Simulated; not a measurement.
What does this script print? It uses an electronic-structure code through its Python package.

The script, `run_soc.py`:
```python
# -*- coding: utf-8 -*-
"""Levels of WC without and with spin-orbit coupling."""

import dft as az

cell = (
    az.Lattice.of([0.0, 2.192684, 2.192684], [2.192684, 0.0, 2.192684], [2.192684, 2.192684, 0.0])
    .atom("W", [0.0, 0.0, 0.0])
    .atom("C", [0.5, 0.5, 0.5])
)

calc = (
    cell.calculation()
    .functional("LDA")
    .basis(450)
    .kpoints(12)
    .occupations(az.OccupationsMethod.METHFESSEL_PAXTON)
    .band_table()
)
for label, variant in (("scalar-relativistic", calc), ("spin-orbit", calc.spin(soc=True))):
    r = variant.run().report
    zero = r["band_edges_ev"][0] if r.get("band_edges_ev") else r["fermi_energy_ev"]
    near = [round(e - zero, 3) for e in r["eigenvalues_ev"][0] if abs(e - zero) < 2]
    print(label)
    print("  band edges (eV):", [round(e, 3) for e in r.get("band_edges_ev") or []] or "none reported")
    print("  levels at k =", r["kpoints_frac"][0], "within 2 eV of the zero:", near)
```

Output of `python run_soc.py`:
```text
scalar-relativistic
  band edges (eV): none reported
  levels at k = [0.0, 0.0, 0.0] within 2 eV of the zero: [-0.988, -0.988, -0.988, -0.95, -0.95]
spin-orbit
  band edges (eV): none reported
  levels at k = [0.0, 0.0, 0.0] within 2 eV of the zero: [-1.163, -1.163, -0.909, -0.909, -0.909, -0.909, -0.86, -0.86, -0.86, -0.86]
```

What to keep in mind:
- This cell is a computed structure, which may not be the phase found in nature.
- Levels are Kohn-Sham eigenvalues on this mesh.
- With spin-orbit coupling each level holds one electron and, with inversion or at time-reversal points, comes in pairs; a window in energy can cut a split set.
- Timing: 11 s on 1 thread of Arm Neoverse V1, on a shared host, peak memory 0.48 GiB.
